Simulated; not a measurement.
**WS2 (2H WS2): relaxing the atoms and phonons**

Aim: for WS2 (2H WS2), 2 runs in a chain (relaxing the atoms and phonons).

The COD entry's cell or inner coordinates are ideal or old and differ from later refinements, so a difference from it is no clean test against experiment.

Method: DFT PBE, scalar-relativistic, plane waves, PAW.

**The experiment to reproduce.**

“The Effects of Exfoliation, Organic Solvents and Anodic Activation on Catalytic Hydrogen Evolution Reaction of Tungsten Disulfide”, 2017, arxiv:1709.00568 reports, for a powder of WS2: Raman line 350.6 cm⁻¹.

The runs below are set against these values where they give the same quantity.

### Step 1. The structure to begin with

Symmetry: P6_3/mmc, No. 194, hexagonal system. The conventional cell has a = 3.180 Å, b = 3.180 Å, c = 12.500 Å, α = 90.00°, β = 90.00°, γ = 120.00°. Around W (site symmetry -6m2) lie 6 S at 2.41 Å. Around S (site symmetry 3m) lie 3 W at 2.41 Å.

As a file:

```
CELL_PARAMETERS angstrom
3.18000 0.00000 0.00000
-1.59000 2.75396 0.00000
0.00000 0.00000 12.50000
ATOMIC_POSITIONS crystal
W 0.33333 0.66667 0.25000
W 0.66667 0.33333 0.75000
S 0.33333 0.66667 0.62500
S 0.66667 0.33333 0.12500
S 0.33333 0.66667 0.87500
S 0.66667 0.33333 0.37500
```

The structure rests on an entry of the Crystallography Open Database; cell or positions may have been set otherwise for this series.

### Step 2. Relaxing the atoms: WS2 (2H WS2), no spin

input.yaml

```yaml
crystal:
  lattice:
    - [3.18, 0.0, 0.0]
    - [-1.59, 2.753960784, 0.0]
    - [0.0, 0.0, 12.5]
  atoms:
    - { symbol: W, position: [0.3333333333, 0.6666666667, 0.25] }
    - { symbol: W, position: [0.6666666667, 0.3333333333, 0.75] }
    - { symbol: S, position: [0.3333333333, 0.6666666667, 0.625] }
    - { symbol: S, position: [0.6666666667, 0.3333333333, 0.125] }
    - { symbol: S, position: [0.3333333333, 0.6666666667, 0.875] }
    - { symbol: S, position: [0.6666666667, 0.3333333333, 0.375] }
scf:
  occupations: { method: fixed }
output:
  forces: true
  stress: true
  eigenvalues: true
  write_density: true
  write_potential: true
  elf: true
  volumetric_format: npy
hamiltonian:
  xc: pbe
basis:
  ecutwfc: 480
kpoints:
  mp_grid: { grid: [12, 12, 3] }
relax:
  f_tol: 0.001
  max_steps: 40
```

The run is started by

```
$ dft run input.yaml --threads 8 --pin off --max-ram 24576MiB --backend cpu --events-out ev --progress --plain --runs-dir out
```

The program printed, cut to the lines that bear on the results:

```text
Warning: output.stress: scf.convergence.dr2_threshold = 1e-9 eV (the default of a walk held to its f_tol) is looser than the 6e-10 eV advised for a printed stress (1e-10 eV for each atom of the cell: 6). What an SCF threshold leaves in a stress goes as its square root, and in the free [...]
Warning: RAYON_NUM_THREADS=8 ignored (pool sized by the plan → 8); use --threads N
[...]
Pseudopotentials: kind: paw
Pseudopotential: W, paw, valence charge 14, recommended cutoff 420 eV (normal), W.paw
Pseudopotential: S, paw, valence charge 6, recommended cutoff 420 eV (normal), S.paw
Functional definition: PBE
[...]
Crystal: 6 atoms, lattice volume = 109.470 Å³
Basis set: ecut = 480 eV, 2625 PW (Γ), exchange–correlation on 48×48×180 points (8 copies of the dense FFT grid, shifted against one another)
Bands: 32, of which v1, the nominal top of the filled ones, is band 26 counted from 1 (25 counted from 0)
Symmetry: 24 space group operations
Space group: P63/mmc (ITA 194), of the structure as read, at distance tolerance 4.8e-5 Å
k-points: 38 of 432
[...]
SCF iter   1: F=—  HF=-24382.793345 eV  |F-HF|=—  |Δ(HF+E_count)|=         —  Δρ=5.12e-3  dr2=1.61e-2  ethr=1.77e-3  ⟨swp⟩=5.0  Hψ=4879  notcnv=0  defer=113
[...]
relax step   1: F+E_penalty+E_count = -24382.80284490 eV  Δ(F+E_penalty+E_count) = +0.000e0 eV  max|allowed force component| = 1.291e-1 eV/Å  Δτ_max = 0.0000 Å  (6 SCF iters, dr2 threshold 1.00e-7 eV, accepted)
[...]
relax step   3: F+E_penalty+E_count = -24382.80447839 eV  Δ(F+E_penalty+E_count) = -5.542e-4 eV  max|allowed force component| = 2.898e-4 eV/Å  Δτ_max = 0.0037 Å  (4 SCF iters, dr2 threshold 3.48e-7 eV, accepted)
[...]
relax step   4: F+E_penalty+E_count = -24382.80447844 eV  Δ(F+E_penalty+E_count) = -4.585e-8 eV  max|allowed force component| = 2.530e-4 eV/Å  Δτ_max = 0.0000 Å  (4 SCF iters, accepted)
SCF converged after 4 iterations
Free energy (F): -24382.804478 eV
[...]
E sigma→0 (E₀):  -24382.804478 eV
Fermi energy:    11.248532 eV
[...]
--- Forces (eV/Å), atoms counted from 1 ---
  atom   1  W      0.00000000     0.00000000    -0.00000000
  atom   2  W      0.00000000    -0.00000000     0.00000000
  atom   3  S     -0.00000000     0.00000000    -0.00025296
  atom   4  S      0.00000000    -0.00000000    -0.00025296
  atom   5  S     -0.00000000     0.00000000     0.00025296
  atom   6  S      0.00000000    -0.00000000     0.00025296
[...]
--- Stress (GPa, compression-positive) ---
        1.243077       0.000000      -0.000000
        0.000000       1.243077      -0.000000
       -0.000000      -0.000000       2.391408
  P = ⅓ Tr σ = 1.6259 GPa (16.259 kbar)
--- Band table (eV; the first three rows and the last of 38) ---
[...]
--- Relaxed structure (4 steps of the walk, 4 accepted, 0 SCFs on fresh bases) ---
  F+E_penalty+E_count = -24382.80447844 eV   max|allowed force component| = 2.530e-4 eV/Å
  atoms:
    - { symbol: W, position: [0.3333333333333333, 0.6666666666666666, 0.25000000000000006] }
    - { symbol: W, position: [0.6666666666666665, 0.3333333333333333, 0.7500000000000001] }
    - { symbol: S, position: [0.3333333333333333, 0.6666666666666666, 0.6244935763006818] }
    - { symbol: S, position: [0.6666666666666665, 0.3333333333333333, 0.12449357630068164] }
    - { symbol: S, position: [0.3333333333333333, 0.6666666666666666, 0.8755064236993185] }
    - { symbol: S, position: [0.6666666666666665, 0.3333333333333333, 0.3755064236993184] }
```

It took 4 s on 8 threads of Intel Xeon Platinum 8488C (Sapphire Rapids), shared host; peak memory 0.65 GiB.

Step by step:

| step | E - E(step 1) (eV/cell) | largest force component (eV/Å) |
| --- | --- | --- |
| 1 | 0.0000 | 0.1291 |
| 2 | -0.0011 | 0.0746 |
| 3 | -0.0016 | 0.0003 |
| 4 | -0.0016 | 0.0003 |

Step 1 is the start.

Density in a lattice plane of the grid's cell (edges 3.18 and 12.50 Å, at 0.333 of the third edge), which holds W and S.

Ten even steps from ' ' (0.03 e/Å³) to '@' (4.38 e/Å³):
```
            
  ..        
  ..        
      --##--
..  ..@@@@@@
      --##--
  ..        
  ..        
            
            
        ..  
      ::..::
      ::..::
      ......
..::..      
      ......
      ::..::
      ::..::
        ..  
            
```
Columns run along the first of these edges and rows up along the second, over one cell in 6 and 20 even steps from the bottom left corner. Atoms in the plane (fractional): W at (0.67, 0.75), S at (0.67, 0.12), S at (0.67, 0.38).

ELF in the same plane.

Values, 12 rows by 6 columns:
```
0.65 0.77 0.62 0.20 0.06 0.19
0.59 0.69 0.57 0.25 0.28 0.25
0.21 0.32 0.25 0.72 0.07 0.68
0.60 0.70 0.58 0.24 0.24 0.24
0.65 0.77 0.62 0.20 0.06 0.19
0.03 0.05 0.04 0.15 0.31 0.15
0.65 0.09 0.63 0.89 0.84 0.88
0.60 0.17 0.58 0.80 0.54 0.80
0.22 0.39 0.25 0.19 0.18 0.19
0.59 0.17 0.58 0.80 0.51 0.79
0.65 0.09 0.63 0.89 0.83 0.88
0.03 0.04 0.03 0.11 0.28 0.11
```
Columns run along the first of these edges and rows up along the second, over one cell in 6 and 12 even steps from the bottom left corner. Atoms in the plane (fractional): W at (0.67, 0.75), S at (0.67, 0.12), S at (0.67, 0.38).

Both are smooth fields of the valence electrons: close to the nuclei they are not physical.

The highest ELF values outside the cores: 0.96 beside S, off the lines to its neighbours, 0.9 Å from S; 0.87 on the S–W line, 0.8 Å from S; 0.53 between the atoms, 1.8 Å from W.

### Step 3. Phonons

It takes the final geometry of step 2.

input.yaml

```yaml
crystal:
  lattice:
    - [3.18, 0.0, 0.0]
    - [-1.59, 2.753960784, 0.0]
    - [0.0, 0.0, 12.5]
  atoms:
    - { symbol: W, position: [0.3333333333, 0.6666666667, 0.25] }
    - { symbol: W, position: [0.6666666667, 0.3333333333, 0.75] }
    - { symbol: S, position: [0.3333333333, 0.6666666667, 0.6244935763] }
    - { symbol: S, position: [0.6666666667, 0.3333333333, 0.1244935763] }
    - { symbol: S, position: [0.3333333333, 0.6666666667, 0.8755064237] }
    - { symbol: S, position: [0.6666666667, 0.3333333333, 0.3755064237] }
scf:
  occupations: { method: fixed }
output: {}
hamiltonian:
  xc: pbe
basis:
  ecutwfc: 480
kpoints:
  mp_grid: { grid: [12, 12, 3] }
phonons:
  method: dfpt
  dielectric: false
  eigenvectors: false
  qpoints: [[0, 0, 0], [0.5, 0, 0], [0.3333333333333, 0.3333333333333, 0]]
```

The run is started by

```
$ dft run input.yaml --threads 8 --pin off --max-ram 24576MiB --backend cpu --events-out ev --progress --plain --runs-dir out
```

The program printed, cut to the lines that bear on the results:

```text
Warning: RAYON_NUM_THREADS=8 ignored (pool sized by the plan → 8); use --threads N
The run solves and reports these wavevectors of phonons.qpoints, in the list's order, at another value: [0.3333333333333, 0.3333333333333, 0.0] as [0.3333333333333333, 0.3333333333333333, 0.0].
[...]
[... 4 set-up lines as earlier in the session ...]
[...]
Crystal: 6 atoms, lattice volume = 109.470 Å³
Basis set: ecut = 480 eV, 2625 PW (Γ), exchange–correlation on 48×48×180 points (8 copies of the dense FFT grid, shifted against one another)
Bands: 32, of which v1, the nominal top of the filled ones, is band 26 counted from 1 (25 counted from 0)
[... 1 set-up line as earlier in the session ...]
k-points: 38 of 432
[...]
  ASR residual: 1.538e-4 → 0.000e0 eV/Å²; symmetrization residual: 8.699e-6 eV/Å²
  ASR residual per site (eV/Å²): 2.41e-5 2.41e-5 1.54e-4 1.54e-4 1.54e-4 1.54e-4
  Γ frequencies (cm⁻¹): 0.00 0.00 0.00 22.15 22.15 41.34 288.44 288.44 290.15 290.15 346.33 346.33 346.50 346.50 409.06 413.89 427.06 430.98
  non-analytic LO–TO correction: not included (Born effective charges unavailable; polar crystals: no LO–TO splitting at Γ)
--- Phonons (arbitrary-q DFPT): 3 explicit q-points ---
  q = [0, 0, 0] (of the zone-centre solve; hermiticity 5.43e-7, symmetrization 3.28e-14): 0.00 0.00 0.00 22.15 22.15 41.34 288.44 288.44 290.15 290.15 346.33 346.33 346.50 346.50 409.06 413.89 427.06 430.98
  q = [0.5, 0, 0] (4 solved perturbations in 573 linear systems a pass and spin channel, the states on 218 of 432 k-point pairs; hermiticity 1.07e-5, symmetrization 1.92e-6): 127.08 128.91 137.91 142.50 172.01 173.83 312.94 315.15 333.04 334.67 338.32 344.46 362.19 362.25 363.22 363.87 [...]
  sum rule: each row above includes the acoustic sum rule's correction from the zone centre's row sums; it moved no ω² by more than (1.14 cm⁻¹)²
```

It took 63 s on 8 threads of Intel Xeon Platinum 8488C (Sapphire Rapids), shared host; peak memory 2.3 GiB.

Optical levels at the zone centre, without the three acoustic modes (i: imaginary):

| cm⁻¹ | meV | modes |
| --- | --- | --- |
| 22 | 2.7 | 2 |
| 41 | 5.1 | 1 |
| 288 | 35.8 | 2 |
| 290 | 36.0 | 2 |
| 346 | 42.9 | 2 |
| 346 | 43.0 | 2 |
| 409 | 50.7 | 1 |
| 414 | 51.3 | 1 |
| 427 | 52.9 | 1 |
| 431 | 53.4 | 1 |

### Step 4. Results

| step | volume (Å³/atom) | pressure (GPa) | energy (eV) | gap on the mesh (eV) | time |
| --- | --- | --- | --- | --- | --- |
| 2 | 18.24 | 1.6 | -24382.804 | 1.04 | 4 s |

```
                                 quantity           value
optical modes at Γ (without the LO field)  22 to 431 cm⁻¹
```

**Reading.** No zone-centre mode is imaginary. That tests stability at Γ alone. These are transverse frequencies: in a polar insulator the field of longitudinal modes, left out here, lifts some of them. Measured lines, each beside the nearest calculated frequency (matched by position alone): 351 measured, 346 calculated cm⁻¹; the first is 350.6 cm⁻¹ (powder; “The Effects of Exfoliation, Organic Solvents and Anodic Activation on Catalytic Hydrogen Evolution Reaction of Tungsten Disulfide”, 2017, arxiv:1709.00568). Spin-orbit coupling is left out, which matters for the bands of W. Layers here are held mostly by dispersion, which this level lacks, so their spacing and the stiffness across them are unreliable there.

The gaps are Kohn-Sham values of a semilocal functional, not quasiparticle or optical gaps. Such gaps usually fall short of the measured ones.
